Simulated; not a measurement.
# GaFe3: substituted relatives, part 2 of 3

Aim: put other elements on the sites of GaFe3 (Fe → Sn; Ga → Ge), relax each crystal within the symmetry of the start, and see how size, gap and stability follow.

DFT r2SCAN, scalar-relativistic, plane waves, PAW.

**5. The relaxation (GaSn3)**

input.yaml

```yaml
crystal:
  lattice:
    - [4.663564069, 0.0, 0.0]
    - [0.0, 4.663564069, 0.0]
    - [0.0, 0.0, 4.663564069]
  atoms:
    - { symbol: Ga, position: [0.0, 0.0, 0.0] }
    - { symbol: Sn, position: [0.0, 0.5, 0.5] }
    - { symbol: Sn, position: [0.5, 0.0, 0.5] }
    - { symbol: Sn, position: [0.5, 0.5, 0.0] }
basis:
  ecutwfc: 500
kpoints:
  mp_grid: { grid: [10, 10, 10] }
hamiltonian:
  xc: r2scan
scf:
  occupations: { method: gaussian, width: 0.1 }
output:
  forces: true
  stress: true
  eigenvalues: true
relax:
  adjacent_minimum: "off"
  f_tol: 0.01
  max_steps: 60
  cell: { stress_tol: 0.1 }
```

Run with:

```sh
$ dft run input.yaml --threads 1 --pin off --max-ram 2560MiB --backend cpu --events-out ev --progress --plain --runs-dir out
```

Standard output (excerpt; [...] marks lines left out):

```text
Warning: RAYON_NUM_THREADS=1 ignored (pool sized by the plan → 1); use --threads N
[...]
Pseudopotentials: kind: paw
Pseudopotential: Ga, paw, valence charge 13, recommended cutoff 500 eV (meta_gga), Ga.paw
Pseudopotential: Sn, paw, valence charge 14, recommended cutoff 500 eV (meta_gga), Sn.paw
Functional definition: r2SCAN
[...]
Crystal: 4 atoms, lattice volume = 101.427 Å³
[...]
  cell:  # Å, volume = 101.1065 Å³
    - [4.6586460081793755, 1.6049416203226965e-35, -3.209883240645393e-35]
    - [1.6049416203226965e-35, 4.6586460081793755, 0.0]
    - [-6.419766481290786e-35, 0.0, 4.6586460081793755]
  atoms:
    - { symbol: Ga, position: [-1.8282695877688657e-36, 6.637559624712333e-38, 1.6131790480313522e-37] }
    - { symbol: Sn, position: [-1.075452698687561e-37, 0.5, 0.5] }
    - { symbol: Sn, position: [0.5, 2.4113665978385294e-37, 0.5] }
    - { symbol: Sn, position: [0.5, 0.5, 1.6131790480313549e-37] }
```

Wall time 65 s (1 thread of Arm Neoverse V2, shared host); peak memory 0.67 GiB.

Step by step:

| step | E - E(step 1) (eV/cell) | largest force component (eV/Å) | pressure (GPa) | volume (Å³) |
| --- | --- | --- | --- | --- |
| 1 | 0.0000 | 0.0000 | -0.13 | 101.43 |
| 2 | -0.0001 | 0.0000 | 0.04 | 101.11 |
| 3 | -0.0001 | 0.0000 | 0.04 | 101.11 |

Step 1 is the start. Step 3 repeats the geometry before it on a plane-wave basis chosen anew for that cell, so its energy need not be comparable with the rows above.

|  | before | after | change |
| --- | --- | --- | --- |
| a (Å) | 4.664 | 4.659 | -0.1 % |
| b (Å) | 4.664 | 4.659 | -0.1 % |
| c (Å) | 4.664 | 4.659 | -0.1 % |
| volume (Å³/atom) | 25.36 | 25.28 | -0.3 % |
| shortest distance (Å) | 3.298 | 3.294 | -0.1 % |
| space group (0.01 Å) | Pm-3m | Pm-3m | same |

The run keeps the 48 symmetry operations of the start, so it could not have lowered the symmetry.

**6. The substitution Ga → Ge**

Fe3Ge starts from the relaxed positions of GaFe3, with all lengths scaled by 0.997, a guess from tabulated radii. Atoms that may carry a moment start with parallel spins.

**7. A first look at the start (Fe3Ge)**

input.yaml

```yaml
crystal:
  lattice:
    - [3.6313485506, 0.0, 0.0]
    - [0.0, 3.6313485506, 0.0]
    - [0.0, 0.0, 3.6313485506]
  atoms:
    - { symbol: Ge, position: [0.0, 0.0, 0.0] }
    - { symbol: Fe, position: [0.0, 0.5, 0.5], spin: 4.0 }
    - { symbol: Fe, position: [0.5, 0.0, 0.5], spin: 4.0 }
    - { symbol: Fe, position: [0.5, 0.5, 0.0], spin: 4.0 }
basis:
  ecutwfc: 500
kpoints:
  mp_grid: { grid: [6, 6, 6] }
hamiltonian:
  xc: r2scan
scf:
  occupations: { method: gaussian, width: 0.1 }
  lower_state_search: "off"
output:
  forces: true
  stress: true
  eigenvalues: true
  populations: true
magnetization:
  spin_polarized: true
```

Run with:

```sh
$ dft run input.yaml --threads 1 --pin off --max-ram 2560MiB --backend cpu --events-out ev --progress --plain --runs-dir out
```

Standard output:

```text
Warning: RAYON_NUM_THREADS=1 ignored (pool sized by the plan → 1); use --threads N
[... 2 set-up lines as earlier in the session ...]
Pseudopotential: Ge, paw, valence charge 14, recommended cutoff 500 eV (meta_gga), Ge.paw
Pseudopotential: Fe, paw, valence charge 16, recommended cutoff 500 eV (meta_gga), Fe.paw
[... 6 set-up lines as earlier in the session ...]
Crystal: 4 atoms, lattice volume = 47.885 Å³
Basis set: ecut = 500 eV, 1213 PW (Γ), exchange–correlation on 108×108×108 points (64 copies of the dense FFT grid, shifted against one another)
Bands: 45, of which v1, the nominal top of the filled ones, is band 31 counted from 1 (30 counted from 0)
[... 1 set-up line as earlier in the session ...]
Space group: Pm-3m (ITA 221), of the structure as read, at distance tolerance 3.6e-5 Å
Magnetic group: BNS 221.92 (UNI 1594), of the structure as read, at distance tolerance 3.6e-5 Å
k-points: 20 of 216
Non-local potential: Ge, projectors of the file, l = 0: 2, l = 1: 2, l = 2: 3, l = 3: 1
Non-local potential: Fe, projectors of the file, l = 0: 3, l = 1: 2, l = 2: 3, l = 3: 1
[... 1 set-up line as earlier in the session ...]
PAW frozen core: Ge, regenerated for the run's functional (the file was generated under x = pbe(κ = 0.804, μ = 0.2195149727645171), c = pbe(β = 0.06672455060314922))
PAW frozen core: Fe, regenerated for the run's functional (the file was generated under x = pbe(κ = 0.804, μ = 0.2195149727645171), c = pbe(β = 0.06672455060314922))
PAW one-centre angular grid: Ge, 590 points (default); XC on 160 Gauss nodes
PAW one-centre angular grid: Fe, 590 points (default); XC on 160 Gauss nodes
Initial density: superposition of atomic densities (chi_scale 0.1, normalization cell)
Starting moments: Σ|m| = 12 μB on 3 of 4 sites
[... 2 set-up lines as earlier in the session ...]
iter 1 solved again at ethr=1.07e-3 eV; its pass at ethr=3.10e-3 eV (dr2=6.63e-1 eV) is discarded
SCF iter   1: F=-17760.319177 eV  HF=-17759.230136 eV  |F-HF|=1.09e0  |Δ(HF+E_count)|=         —  Δρ=7.31e-2 (↑7.31e-2 ↓6.55e-2)  dr2=6.64e-1  dr2_τ=7.67e-2  dr2_m=1.91e0  M=8.511 μB ∫|m|=9.081 μB  β_m=1.03  ethr=1.07e-3  ⟨swp⟩=1.4  Hψ=8944  notcnv=0
Mixer restart at iter 1: flushing history
preconditioner: auto → Kerker (q_TF=auto, 2.848 Å⁻¹)  [metal: Δε(μ)=0.035 eV  Ē_g=16.381 eV  σ=0.100 eV  W_gap=0.20  n_scr=18 (ndim 8)  ℏωp=33.1 eV  f_vac=0.000  D(μ)=2.52/eV (n_scr^D=26)]
spin=Collinear: Kerker preconditioning applied to the charge; magnetization (m = ρ↑ − ρ↓) channel mixes plain (no charge-response kernel on spin).
spin-set hold released at iteration 1 (the charge has settled, or the pull on large starting moments outlasts its swing): the magnetisation degrees of freedom join the quasi-Newton model from the next iteration; the mixer history was flushed
SCF iter   2: F=-17760.588398 eV  HF=-17760.119039 eV  |F-HF|=4.69e-1  |Δ(HF+E_count)|=   8.89e-1  Δρ=2.06e-2 (↑1.72e-2 ↓2.06e-2)  dr2=5.07e-1  dr2_τ=3.90e-3  dr2_m=2.97e-2  M=7.864 μB ∫|m|=8.877 μB  β_m=1.20  ethr=1.07e-3  ⟨swp⟩=2.6  Hψ=3861  notcnv=0  κ⁻¹=1.0e0(r=1)
SCF iter   3: F=-17760.711278 eV  HF=-17760.457227 eV  |F-HF|=2.54e-1  |Δ(HF+E_count)|=   3.38e-1  Δρ=1.37e-2 (↑1.36e-2 ↓1.37e-2)  dr2=3.23e-1  dr2_τ=9.39e-4  dr2_m=3.19e-3  M=7.725 μB ∫|m|=8.808 μB  β_m=1.20  ethr=8.17e-4  ⟨swp⟩=2.0  Hψ=2640  notcnv=0  defer=143  κ⁻¹=2.0e-2(r=2)
SCF iter   4: F=-17760.860593 eV  HF=-17760.875477 eV  |F-HF|=1.49e-2  |Δ(HF+E_count)|=   4.18e-1  Δρ=5.01e-3 (↑5.01e-3 ↓3.06e-3)  dr2=4.40e-2  dr2_τ=4.66e-4  dr2_m=9.94e-4  M=7.666 μB ∫|m|=8.577 μB  β_m=1.20  ethr=5.21e-4  ⟨swp⟩=2.5  Hψ=3514  notcnv=0  defer=156  κ⁻¹=6.9e-3(r=3)
SCF iter   5: F=-17760.875634 eV  HF=-17760.873146 eV  |F-HF|=2.49e-3  |Δ(HF+E_count)|=   2.33e-3  Δρ=3.32e-3 (↑2.61e-3 ↓3.32e-3)  dr2=6.43e-3  dr2_τ=1.67e-4  dr2_m=7.56e-4  M=7.589 μB ∫|m|=8.433 μB  β_m=1.20  ethr=7.10e-5  ⟨swp⟩=2.0  Hψ=3870  notcnv=0  defer=176  κ⁻¹=3.3e-3(r=4)
SCF iter   6: F=-17760.876235 eV  HF=-17760.871518 eV  |F-HF|=4.72e-3  |Δ(HF+E_count)|=   1.63e-3  Δρ=2.72e-3 (↑2.56e-3 ↓2.72e-3)  dr2=4.72e-3  dr2_τ=1.02e-4  dr2_m=1.96e-5  M=7.581 μB ∫|m|=8.427 μB  β_m=1.20  ethr=1.04e-5  ⟨swp⟩=1.3  Hψ=1801  notcnv=0  defer=176  κ⁻¹=1.1e-4(r=5)
SCF iter   7: F=-17760.879361 eV  HF=-17760.877402 eV  |F-HF|=1.96e-3  |Δ(HF+E_count)|=   5.88e-3  Δρ=1.05e-3 (↑1.05e-3 ↓8.91e-4)  dr2=4.00e-4  dr2_τ=1.03e-5  dr2_m=2.01e-4  M=7.612 μB ∫|m|=8.477 μB  β_m=1.20  ethr=7.61e-6  ⟨swp⟩=2.0  Hψ=3219  notcnv=0  defer=176  κ⁻¹=2.9e-5(r=6)
SCF iter   8: F=-17760.879896 eV  HF=-17760.879156 eV  |F-HF|=7.40e-4  |Δ(HF+E_count)|=   1.75e-3  Δρ=7.32e-4 (↑3.13e-4 ↓7.32e-4)  dr2=2.45e-4  dr2_τ=2.16e-6  dr2_m=4.90e-5  M=7.629 μB ∫|m|=8.501 μB  β_m=1.20  ethr=6.45e-7  ⟨swp⟩=2.0  Hψ=3035  notcnv=0  defer=176  κ⁻¹=1.7e-5(r=7)
SCF iter   9: F=-17760.879991 eV  HF=-17760.879789 eV  |F-HF|=2.02e-4  |Δ(HF+E_count)|=   6.33e-4  Δρ=6.26e-4 (↑2.41e-4 ↓6.26e-4)  dr2=1.35e-4  dr2_τ=1.43e-6  dr2_m=5.82e-5  M=7.634 μB ∫|m|=8.508 μB  β_m=1.20  ethr=3.96e-7  ⟨swp⟩=2.0  Hψ=2682  notcnv=0  defer=176  κ⁻¹=6.1e-6(r=8)
SCF iter  10: F=-17760.880059 eV  HF=-17760.880054 eV  |F-HF|=5.59e-6  |Δ(HF+E_count)|=   2.65e-4  Δρ=1.48e-4 (↑1.48e-4 ↓1.25e-4)  dr2=1.64e-5  dr2_τ=1.14e-7  dr2_m=2.98e-6  M=7.645 μB ∫|m|=8.520 μB  β_m=1.20  ethr=2.19e-7  ⟨swp⟩=2.0  Hψ=3035  notcnv=0  defer=176  κ⁻¹=1.2e-5(r=8)
SCF iter  11: F=-17760.880069 eV  HF=-17760.880064 eV  |F-HF|=4.91e-6  |Δ(HF+E_count)|=   1.03e-5  Δρ=7.43e-5 (↑7.19e-5 ↓7.43e-5)  dr2=6.54e-6  dr2_τ=1.07e-7  dr2_m=7.93e-8  M=7.645 μB ∫|m|=8.521 μB  β_m=1.20  ethr=2.65e-8  ⟨swp⟩=2.0  Hψ=2267  notcnv=0  defer=176  κ⁻¹=1.1e-5(r=8)
SCF iter  12: F=-17760.880072 eV  HF=-17760.880073 eV  |F-HF|=8.08e-7  |Δ(HF+E_count)|=   8.98e-6  Δρ=3.49e-5 (↑3.30e-5 ↓3.49e-5)  dr2=1.24e-6  dr2_τ=2.82e-8  dr2_m=1.79e-8  M=7.645 μB ∫|m|=8.521 μB  β_m=1.20  ethr=1.05e-8  ⟨swp⟩=2.0  Hψ=2876  notcnv=0  defer=176  κ⁻¹=1.0e-5(r=8)
SCF iter  13: F=-17760.880072 eV  HF=-17760.880073 eV  |F-HF|=5.92e-7  |Δ(HF+E_count)|=   1.45e-7  Δρ=2.66e-5 (↑2.08e-5 ↓2.66e-5)  dr2=5.20e-7  dr2_τ=1.06e-8  dr2_m=1.89e-8  M=7.645 μB ∫|m|=8.521 μB  β_m=1.20  ethr=2.01e-9  ⟨swp⟩=2.5  Hψ=2883  notcnv=0  defer=176  κ⁻¹=1.4e-5(r=8)
SCF iter  14: F=-17760.880073 eV  HF=-17760.880072 eV  |F-HF|=2.30e-7  |Δ(HF+E_count)|=   7.01e-7  Δρ=1.00e-5 (↑1.00e-5 ↓9.48e-6)  dr2=6.49e-8  dr2_τ=9.74e-10  dr2_m=1.19e-8  M=7.645 μB ∫|m|=8.521 μB  β_m=1.20  ethr=1.61e-10  ⟨swp⟩=7.8  Hψ=8168  notcnv=0  κ⁻¹=1.2e-5(r=8)
SCF iter  15: F=-17760.880073 eV  HF=-17760.880073 eV  |F-HF|=1.57e-7  |Δ(HF+E_count)|=   2.23e-7  Δρ=7.79e-6 (↑7.79e-6 ↓4.09e-6)  dr2=3.12e-8  dr2_τ=3.02e-10  dr2_m=2.20e-9  M=7.645 μB ∫|m|=8.521 μB  β_m=1.20  ethr=1.05e-10  ⟨swp⟩=5.0  Hψ=6622  notcnv=0  κ⁻¹=1.3e-5(r=8)
SCF iter  16: F=-17760.880073 eV  HF=-17760.880073 eV  |F-HF|=1.52e-7  |Δ(HF+E_count)|=   1.28e-8  Δρ=4.19e-6 (↑4.19e-6 ↓2.57e-6)  dr2=4.28e-9  dr2_τ=1.40e-10  dr2_m=2.11e-9  M=7.645 μB ∫|m|=8.521 μB  β_m=1.20  ethr=5.03e-11  ⟨swp⟩=3.0  Hψ=4451  notcnv=0  κ⁻¹=5.3e-6(r=8)
SCF iter  17: F=-17760.880073 eV  HF=-17760.880073 eV  |F-HF|=5.48e-8  |Δ(HF+E_count)|=   1.12e-7  Δρ=2.18e-6 (↑2.11e-6 ↓2.18e-6)  dr2=1.40e-9  dr2_τ=6.37e-11  dr2_m=8.64e-10  M=7.645 μB ∫|m|=8.521 μB  ethr=6.90e-12  ⟨swp⟩=3.1  Hψ=4458  notcnv=0
SCF 1 converged in 17 iterations: F = -17760.880073 eV  dr2 = 1.40e-9
this state was not tested for a lower state beside it, because the mixer in use, unlike msr1, does not test its closes by its own steps (another_mixer; see scf.mixing.algorithm and scf.lower_state_search)
SCF converged after 17 iterations
Magnetization: 7.6450 μB (34.8225 up, 27.1775 down)
Absolute magnetization: 8.5218 μB (∫|ρ↑−ρ↓|, with the PAW one-centre terms)
Spin contamination: 0.2678 ħ² per cell (⟨S²⟩ above its minimum at these occupations)
Per-site moments (μB) at R_I (Å): [(-0.13839956585781157, 1.0591973638047454), (2.6791879295263525, 1.0591973638047454), (2.6791879295263503, 1.0591973638047454), (2.679187929526353, 1.0591973638047454)]
Free energy (F): -17760.880073 eV
Harris-Foulkes:  -17760.880073 eV  (|F-HF|=5.48e-8)
Internal energy: -17760.871379 eV  (E = F + TS)
E sigma→0 (E₀):  -17760.875726 eV
Entropy (-TS):   -0.008694 eV (-2.173 meV/atom)
Fermi energy:    18.311281 eV
--- Per-component energies (eV) ---
  E_band       = -760.863502
  E_kinetic    = 1163.542880
  E_local      = -8175.539078  (includes V_loc(G=0)·N_el)
  E_nonlocal   = 1093.065328
  E_hartree    = 3493.860841
  E_xc         = -410.004339
  E_vxc        = -574.128831  (∫ρ·V_xc dr)
  E_paw        = -6174.614976  (= ΣΔE_a)
  E_vpaw       = -1295.764799  (= ΣTr[D̂ρ^β])
  E_aug_tail   = 0.000758  (compensation charges beyond the density's cutoff)
  E_vtau       = 40.237797  (kinetic-family band-sum trace: ∫τ·v_τ [+ j·A + Jᵃ·Aᵃ] dr)
  E_ewald      = -8749.228602
  E_core_change = -1.954191  (= ΣΔE_core)
  E_smearing   = -0.008694  (= −TS)
  E_closure    = 0.000000  (closes the sum)
  Σ components = -17760.880073   (vs F -17760.880073, Δ=0.00e0)
--- Forces (eV/Å), atoms counted from 1 ---
  atom   1  Ge    -0.00000000     0.00000000     0.00000000
  atom   2  Fe     0.00000000    -0.00000000    -0.00000000
  atom   3  Fe     0.00000000    -0.00000000    -0.00000000
  atom   4  Fe     0.00000000     0.00000000     0.00000000
  max |Σ_I F_I| component: 3.36e-28 eV/Å
--- Stress (GPa, compression-positive) ---
        4.120220      -0.000000       0.000000
       -0.000000       4.120220       0.000000
        0.000000       0.000000       4.120220
  P = ⅓ Tr σ = 4.1202 GPa (41.202 kbar)
--- Band table (eV; the first three rows and the last of 40) ---
  k-point 0 ↑: bands = ["-74.2364", "-74.1786", "-74.1786", "-39.0370", "-39.0370", "-39.0370", "-38.9498", "-38.9498", "-38.9498", "-38.7272", "-38.7272", "-38.7272", "-7.1030", "-7.1030", "-7.0979", "-7.0979", "-7.0979", "5.4571", "11.9653", "13.1539", "13.1539", "13.5055", "13.5055", "13.5055", "15.3341", "15.3341", "15.3341", "16.0330", "16.0330", "16.6877", "16.9907", "16.9907", "16.9907", "17.2648", "17.2648", "17.2648", "21.5036", "24.8516", "24.8516", "28.2598", "28.2598", "28.2598", "31.5434", "31.5434", "31.5434"]
  k-point 1 ↑: bands = ["-74.2330", "-74.1820", "-74.1786", "-39.0294", "-39.0294", "-39.0270", "-38.9523", "-38.9523", "-38.9505", "-38.7390", "-38.7322", "-38.7322", "-7.1018", "-7.0976", "-7.0974", "-7.0974", "-7.0974", "5.7639", "12.0825", "12.8123", "13.3663", "13.4803", "13.4803", "13.5901", "15.0670", "15.0670", "15.2348", "15.6828", "16.0290", "16.1681", "16.5327", "16.5327", "16.5490", "17.2651", "18.2996", "18.2996", "22.2220", "24.8151", "25.8633", "27.4929", "27.4929", "27.6373", "30.5305", "30.8643", "30.8643"]
  k-point 2 ↑: bands = ["-74.2241", "-74.1908", "-74.1785", "-39.0111", "-39.0111", "-39.0042", "-38.9603", "-38.9603", "-38.9521", "-38.7657", "-38.7426", "-38.7426", "-7.0994", "-7.0971", "-7.0964", "-7.0964", "-7.0863", "6.5883", "11.2175", "12.7211", "13.3661", "13.3661", "13.7999", "13.8997", "14.9231", "14.9231", "14.9955", "15.0707", "15.6325", "15.9421", "16.0162", "16.0162", "16.2424", "17.2658", "19.9768", "19.9768", "22.5108", "24.7239", "25.3266", "25.3266", "25.7157", "29.1020", "30.1486", "31.8986", "31.8986"]
  k-point 19 ↓: bands = ["-70.1160", "-70.1160", "-70.1160", "-35.0652", "-35.0652", "-35.0652", "-34.9960", "-34.8171", "-34.8171", "-34.8171", "-34.6261", "-34.6261", "-7.1301", "-7.1301", "-7.1301", "-7.0952", "-7.0952", "8.6682", "13.9031", "13.9031", "13.9031", "14.6424", "14.6424", "14.6424", "17.1534", "17.7153", "17.7153", "17.7153", "19.6824", "19.6824", "19.6824", "19.8630", "19.8630", "20.3474", "20.3474", "20.3474", "21.2254", "24.3826", "24.3826", "24.3826", "35.0035", "35.0035", "35.0035", "37.7860", "37.8263"]
--- Löwdin populations: 4 sites ---
  site symbol       q [e]    m [muB]
     0     Ge     14.7817    -0.2641
     1     Fe     15.5406     2.6897
     2     Fe     15.5406     2.6897
     3     Fe     15.5406     2.6897
  spilling = 0.009620 (of n_electrons = 62.000000)
```

Run time: 23 s. Hardware: 1 thread of Arm Neoverse V2, shared host; peak memory 0.45 GiB.

Site by site:

```tsv
atom	moment in the atom's sphere (μB)	Löwdin electrons
Ge1	-0.14	14.78
Fe2	2.68	15.54
Fe3	2.68	15.54
Fe4	2.68	15.54
```

The Löwdin counts miss 0.60 of the 62 electrons, which the atomic orbitals do not span, so they are no charges.

The probe gives pressure 4.1 GPa, largest force 0.00 eV/Å, gap on this mesh none (metal). By this gap the next run takes a mesh of 12×12×12.

(Part 2 of 3 ends here.)
